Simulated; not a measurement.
# C₂H₄BNO: single points with varied inputs, part 2 of 2

Gaussian basis; the settings change from run to run. Earlier steps stand in the parts before.

## 6. RPA/ANO-RCC-VTZP

This run has atoms shaken by 0.15 Å.

in.yaml reads:

```yaml
crystal:
  periodic: [false, false, false]
  atoms:
    - {symbol: N, position_ang: [0.612253, 2.205160, 0.230876]}
    - {symbol: C, position_ang: [0.512729, 0.644352, -0.137927]}
    - {symbol: B, position_ang: [-0.215231, -0.175752, -1.146665]}
    - {symbol: C, position_ang: [-0.235897, -1.101776, 0.321100]}
    - {symbol: O, position_ang: [0.238322, -0.012976, 1.107624]}
    - {symbol: H, position_ang: [0.828294, 2.249097, -0.377924]}
    - {symbol: H, position_ang: [-0.908372, -0.061001, -2.083217]}
    - {symbol: H, position_ang: [0.195560, -1.950647, 0.400940]}
    - {symbol: H, position_ang: [-1.318561, -1.478889, 0.975350]}
basis:
  gaussian: {orbitals: ANO-RCC-VTZP}
hamiltonian: {xc: {name: HF}}
correlation: {method: rpa}
```

The run is started by

```sh
$ dft run in.yaml --threads 2 --pin off --events-out ev --progress --plain --max-ram 4352MiB
```

The log of the run (excerpt; [...] marks lines left out):

```text
Functional definition: HF
  name "HF"
  cite "Fock, Z. Phys. 61, 126 (1930) doi:10.1007/BF01340294"
  parent pbe
[...]
1209 factors; integrals over basis functions are off by at most 1.0e-3 eV
[...]
mean field -6305.06266329 eV, -231.7067791510 hartree, gradient 7.3e-6 eV, S^2 0.000000; 0 other end points of the search recorded, 0 dependent functions left out; unrestricted orbitals would lower it
unrestricted determinant -6306.56311426 eV, -231.7619197071 hartree, S^2 0.8876
5 core orbitals not correlated: weight in the atoms' cores, before any rotation towards them, 1.000 or more for the frozen orbitals, at most 0.000 for the correlated occupied ones
reference -6305.06266329 eV, -231.7067791510 hartree; 13, 13 occupied and 188, 188 virtual orbitals, 1209 factors
Total energy: -6332.76416923 eV, -232.7247907175 hartree
Relativity: scalar
```

Wall time 11 s (2 threads of Arm Neoverse V2, shared host); peak memory 0.5 GiB.

## 7. BLYP/def2-mTZVPP

This run has high accuracy.

in.yaml reads:

```yaml
crystal:
  periodic: [false, false, false]
  atoms:
    - {symbol: N, position_ang: [0.814599, 1.980707, 0.219013]}
    - {symbol: C, position_ang: [0.355623, 0.812122, 0.137039]}
    - {symbol: B, position_ang: [-0.325170, -0.259051, -0.810993]}
    - {symbol: C, position_ang: [-0.278327, -1.157688, 0.471738]}
    - {symbol: O, position_ang: [0.349688, -0.058301, 1.205318]}
    - {symbol: H, position_ang: [0.721356, 2.448128, -0.678797]}
    - {symbol: H, position_ang: [-0.688917, -0.335512, -1.939587]}
    - {symbol: H, position_ang: [0.372311, -2.037672, 0.450878]}
    - {symbol: H, position_ang: [-1.232562, -1.439235, 0.928192]}
basis:
  gaussian: {orbitals: def2-mTZVPP}
hamiltonian: {xc: {name: BLYP}}
accuracy: high
```

Same command.

The log of the run:

```text
Functional definition: BLYP
  name "BLYP"
  cite "Becke, Phys. Rev. A 38, 3098 (1988) doi:10.1103/PhysRevA.38.3098"
  cite "Lee, Yang & Parr, Phys. Rev. B 37, 785 (1988) doi:10.1103/PhysRevB.37.785"
  parameter beta = 0.0042
  parameter a = 0.04918
  parameter b = 0.132
  parameter c = 0.2533
  parameter d = 0.349
  exchange = b88_x(beta = beta)
  correlation = lyp_c(a = a, b = b, c = c, d = d)
2653 factors; integrals over basis functions are off by at most 5.6e-9 eV
mean field evaluation 1: about -6339.7047 eV, gradient 7.2e1 eV
mean field evaluation 2: about -6280.4238 eV, gradient 1.4e2 eV
mean field evaluation 4: about -6350.0190 eV, gradient 1.8e1 eV
mean field evaluation 8: about -6350.7792 eV, gradient 4.0e-1 eV
mean field evaluation 16: about -6350.7801 eV, gradient 2.6e-5 eV
mean field -6350.78007589 eV, -233.3868630757 hartree, gradient 8.0e-8 eV, S^2 0.000000; 0 other end points of the search recorded, 0 dependent functions left out
reference -6350.78013068 eV, -233.3868650891 hartree; 18, 18 occupied and 107, 107 virtual orbitals, 2653 factors
Total energy: -6350.78013068 eV, -233.3868650891 hartree
```

It took 4.4 s on 2 threads of Arm Neoverse V2, shared host.

## 8. SVWN5/aug-cc-pVDZ

Options: charge +1, multiplicity 2, density fitting with def2-universal-jkfit, a point charge of 0.50 e beside it, relativity set to scalar, the search for lower states set to full.

Changes to in.yaml since step 7:

```diff
@@ -13,4 +13,7 @@
 basis:
-  gaussian: {orbitals: def2-mTZVPP}
-hamiltonian: {xc: {name: BLYP}}
-accuracy: high
+  gaussian: {orbitals: aug-cc-pVDZ, fitting: {mean_field: def2-universal-jkfit}, point_charges: [{charge: 0.50, position_ang: [3.418, -0.258, -0.819]}]}
+total_charge: 1
+magnetization: {spin_polarized: true, initial_magnetization: 1}
+hamiltonian: {xc: {name: SVWN5}, pseudopotentials: {relativity: scalar}}
+scf: {lower_state_search: full}
+output: {forces: true}
```

Same command.

The log of the run (excerpt; [...] marks lines left out):

```text
Functional definition: SVWN5
  name "SVWN5"
  cite "Dirac, Proc. Camb. Phil. Soc. 26, 376 (1930) doi:10.1017/S0305004100016108"
  cite "Slater, Phys. Rev. 81, 385 (1951) doi:10.1103/PhysRev.81.385"
  cite "Vosko, Wilk & Nusair, Can. J. Phys. 58, 1200 (1980) doi:10.1139/p80-159"
[...]
451 factors; integrals over basis functions are off by at most 2.4e-1 eV
[...]
mean field -6288.56816787 eV, -231.1006176245 hartree, gradient 2.0e-6 eV, S^2 0.753180; 10 other end points of the search recorded, 0 dependent functions left out
[...]
reference -6288.56822420 eV, -231.1006196946 hartree; 18, 17 occupied and 133, 134 virtual orbitals, 451 factors
Total energy: -6288.56822420 eV, -231.1006196946 hartree
Relativity: scalar
Atom 0 at     0.814599     1.980707     0.219013 Å, force    -0.104907    -1.163057    -1.477659 eV/Å
Atom 1 at     0.355623     0.812122     0.137039 Å, force     1.196843     0.033593     4.343571 eV/Å
Atom 2 at    -0.325170    -0.259051    -0.810993 Å, force    -1.063959    -1.936993    -0.186278 eV/Å
Atom 3 at    -0.278327    -1.157688     0.471738 Å, force     0.177627     0.226659    -1.346684 eV/Å
Atom 4 at     0.349688    -0.058301     1.205318 Å, force    -0.192995     1.332846    -0.796465 eV/Å
Atom 5 at     0.721356     2.448128    -0.678797 Å, force    -0.041758     1.839252    -0.433286 eV/Å
Atom 6 at    -0.688917    -0.335512    -1.939587 Å, force    -0.014727     0.390932    -0.462935 eV/Å
Atom 7 at     0.372311    -2.037672     0.450878 Å, force     0.311922    -0.545880     0.149942 eV/Å
Atom 8 at    -1.232562    -1.439235     0.928192 Å, force    -0.658478    -0.132058     0.248456 eV/Å
Dipole moment:    -0.356192    -0.039381    -0.567239 e Å
```

Wall time 11 s (2 threads of Arm Neoverse V2, shared host).

Largest force 4.506 eV/Å, ⟨S²⟩ 0.753.

## 9. B97/def2-TZVP

This run has multiplicity 3.

Changes to in.yaml since step 8:

```diff
@@ -13,7 +13,5 @@
 basis:
-  gaussian: {orbitals: aug-cc-pVDZ, fitting: {mean_field: def2-universal-jkfit}, point_charges: [{charge: 0.50, position_ang: [3.418, -0.258, -0.819]}]}
-total_charge: 1
-magnetization: {spin_polarized: true, initial_magnetization: 1}
-hamiltonian: {xc: {name: SVWN5}, pseudopotentials: {relativity: scalar}}
-scf: {lower_state_search: full}
+  gaussian: {orbitals: def2-TZVP}
+magnetization: {spin_polarized: true, initial_magnetization: 2}
+hamiltonian: {xc: {name: B97}}
 output: {forces: true}
```

Same command.

The log of the run (excerpt; [...] marks lines left out):

```text
Functional definition: B97
  name "B97"
  cite "Becke, J. Chem. Phys. 107, 8554 (1997) doi:10.1063/1.475007"
[...]
      + integral(e_c_pw_opposite_spin*poly(b97_u_opposite, cos0, cos1, cos2))
1011 factors; their error is unknown
[...]
mean field -6347.94820568 eV, -233.2827937650 hartree, gradient 9.8e-6 eV, S^2 2.009592; 4 other end points of the search recorded, 0 dependent functions left out
[...]
reference -6347.94823664 eV, -233.2827949027 hartree; 19, 17 occupied and 160, 162 virtual orbitals, 1011 factors
Total energy: -6347.94823664 eV, -233.2827949027 hartree
Atom 0 at     0.814599     1.980707     0.219013 Å, force    -0.254494     0.996276    -2.089319 eV/Å
Atom 1 at     0.355623     0.812122     0.137039 Å, force     0.005180    -2.254460     2.833859 eV/Å
Atom 2 at    -0.325170    -0.259051    -0.810993 Å, force    -0.448243    -0.431792    -0.966001 eV/Å
Atom 3 at    -0.278327    -1.157688     0.471738 Å, force    -0.348827    -0.641395    -0.362417 eV/Å
Atom 4 at     0.349688    -0.058301     1.205318 Å, force     0.210158     0.551330     0.011848 eV/Å
Atom 5 at     0.721356     2.448128    -0.678797 Å, force     0.528080     1.160257     0.315414 eV/Å
Atom 6 at    -0.688917    -0.335512    -1.939587 Å, force     0.154088     0.429516    -0.019106 eV/Å
Atom 7 at     0.372311    -2.037672     0.450878 Å, force     0.131122     0.075181     0.121212 eV/Å
Atom 8 at    -1.232562    -1.439235     0.928192 Å, force     0.022935     0.115087     0.154510 eV/Å
Dipole moment:    -0.025655     0.077481    -0.183206 e Å
```

It took 27 s on 2 threads of Arm Neoverse V2, shared host; peak memory 0.67 GiB.

Largest force 3.621 eV/Å, dipole 0.96 D, ⟨S²⟩ 2.010.

## 10. r2SCAN/pcseg-2

Options: D3(BJ) with three-body dispersion.

Changes to in.yaml since step 9:

```diff
@@ -13,5 +13,3 @@
 basis:
-  gaussian: {orbitals: def2-TZVP}
-magnetization: {spin_polarized: true, initial_magnetization: 2}
-hamiltonian: {xc: {name: B97}}
-output: {forces: true}
+  gaussian: {orbitals: pcseg-2}
+hamiltonian: {xc: {name: r2SCAN}, dispersion: d3bjatm}
```

Same command.

The log of the run:

```text
Functional definition: r2SCAN
  name "r2SCAN"
  cite "Furness, Kaplan, Ning, Perdew & Sun, J. Phys. Chem. Lett. 11, 8208 (2020) doi:10.1021/acs.jpclett.0c02405"
  cite "Furness, Kaplan, Ning, Perdew & Sun, J. Phys. Chem. Lett. 11, 9248 (2020) doi:10.1021/acs.jpclett.0c03077"
  parent r2scan
  parameter k0 = 0.174
  parameter k1 = 0.065
  parameter a1 = 4.9479
  exchange = r2scan_x(k0 = k0, k1 = k1, a1 = a1)
  correlation = r2scan_c
1012 factors; their error is unknown
mean field evaluation 1: about -6340.4236 eV, gradient 6.5e1 eV
mean field evaluation 2: about -6319.4447 eV, gradient 1.0e2 eV
mean field evaluation 4: about -6348.9461 eV, gradient 1.3e1 eV
mean field evaluation 8: about -6349.3085 eV, gradient 1.8e-1 eV
mean field evaluation 16: about -6349.2384 eV, gradient 7.6e-4 eV
mean field -6349.23840270 eV, -233.3302076308 hartree, gradient 2.0e-5 eV, S^2 0.000000; 0 other end points of the search recorded, 0 dependent functions left out
reference -6349.23841806 eV, -233.3302081954 hartree; 18, 18 occupied and 188, 188 virtual orbitals, 1012 factors
Total energy: -6349.28057913 eV, -233.3317575860 hartree
```

Wall time 3.8 s (2 threads of Arm Neoverse V2, shared host).

## 11. All runs side by side

| level | charge | multiplicity | geometry | functions | energy (eV) | time |
| --- | --- | --- | --- | --- | --- | --- |
| r2SCAN/def2-SVPD | 0 | 1 | shaken, point charge | 135 | -6341.811 | 9.5 s |
| HSE06/cc-pVTZ | 0 | 1 | scaled | 206 | -6341.934 | 3.7 s |
| PBEsol/6-31++G** | 0 | 1 | shaken | 119 | -6318.040 | 3 s |
| HF/def2-SVP | 1 | 2 | relaxed | 90 | -6299.135 | 3.2 s |
| RPA/ANO-RCC-VTZP | 0 | 1 | shaken | 206 | -6332.764 | 11 s |
| BLYP/def2-mTZVPP | 0 | 1 | relaxed | 125 | -6350.780 | 4.4 s |
| SVWN5/aug-cc-pVDZ | 1 | 2 | relaxed, point charge | 151 | -6288.568 | 11 s |
| B97/def2-TZVP | 0 | 3 | relaxed | 179 | -6347.948 | 27 s |
| r2SCAN/pcseg-2 | 0 | 1 | relaxed | 206 | -6349.281 | 3.8 s |

## 12. Results

This closing draws on all 2 parts.

| quantity | value |
| --- | --- |
| runs | 9 |
| quickest | PBEsol/6-31++G**, 3 s |
| slowest | B97/def2-TZVP, 27 s |
| spread of total energies, same state and geometry | 1.5 eV |

What this shows: B97/def2-TZVP took 9 times as long as PBEsol/6-31++G**. The jobs differ in tasks and options as well as level. 
